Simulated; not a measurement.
The system is TaRu.

```
Ta Ru
1.0
     1.65412   -2.34161    0.00000
     1.65412    2.34161    0.00000
     0.00000    0.00000    4.16242
Ta Ru
1 1
Direct
  0.50000 0.50000 0.50000
  0.00000 0.00000 0.00000
```

The cell comes from a database or a generator and needn't be the stable form of this composition.

| Quantity | Value |
| --- | --- |
| Program | unnamed code |
| Task | relaxation of cell and atoms |
| Functional | PBE |
| Dispersion | D3(BJ) |
| Potentials or basis | built-in PAW |
| Cutoff | 420 eV (not typed: the program's choice for these potentials) |
| k mesh | 10 × 10 × 7 |
| Occupations | fermi-dirac, width 0.05 eV |
| Spin | no spin polarisation |

At the start: volume 16.12 Å³/atom.

Question: Where does the relaxation end?

Answer: It ends after 19 steps and the volume is 15.59 Å³/atom (-3.3 %); space group P4/mmm (No. 123, to 0.05 Å).

The path:
| step | energy change (eV) | largest force (eV/Å) | volume (Å³) |
| --- | --- | --- | --- |
| 1 | 0.0000 | 0.0000 | 32.24 |
| 2 | -0.0255 | 0.0000 | 31.35 |
| 3 | -0.0259 | 0.0000 | 31.25 |
| 4 | -0.0260 | 0.0000 | 31.26 |
| 5 | -0.0380 | 0.0000 | 31.41 |
| 6 | -0.0814 | 0.0000 | 31.37 |
| 7 | -0.1651 | 0.0000 | 31.26 |
| 8 | -0.2723 | 0.0000 | 31.06 |
| 9 | -0.3192 | 0.0000 | 30.83 |
| 10 | -0.3211 | 0.0000 | 30.81 |
| 11 | -0.3220 | 0.0000 | 31.04 |
| 12 | -0.3224 | 0.0000 | 30.92 |
| 13 | -0.3225 | 0.0000 | 30.94 |
| 14 | -0.3748 | 0.0000 | 30.94 |
| 15 | -0.3923 | 0.0000 | 31.06 |
| 16 | -0.3948 | 0.0000 | 31.16 |
| 17 | -0.3949 | 0.0000 | 31.17 |
| 18 | -0.3949 | 0.0000 | 31.17 |
| 19 | -0.3951 | 0.0000 | 31.17 |

Final structure:
```xyz
2
Lattice="2.1366 -2.1370 0.0000 2.1366 2.1370 0.0000 0.0000 0.0000 3.4136" Properties=species:S:1:pos:R:3 pbc="T T T"
Ta    2.1366    0.0000    1.7068
Ru    0.0000    0.0000    0.0000
```

Caveat: the plane-wave basis is chosen anew once the cell has moved, so the energies of steps on either side of that aren't comparable; pairwise dispersion overbinds metals, which lowers pressure and volume.

Timing: the PBE+D3(BJ) cell relaxation behind this (2 atoms in its input) took 47 s of wall time on 2 threads of Arm Neoverse V1, with a peak memory of 0.37 GiB. Launch command: `dft run input.yaml --threads 2 --pin off --max-ram 5632MiB --backend cpu --events-out ev --progress --plain --runs-dir out`. The host was shared, and the program was a development build.
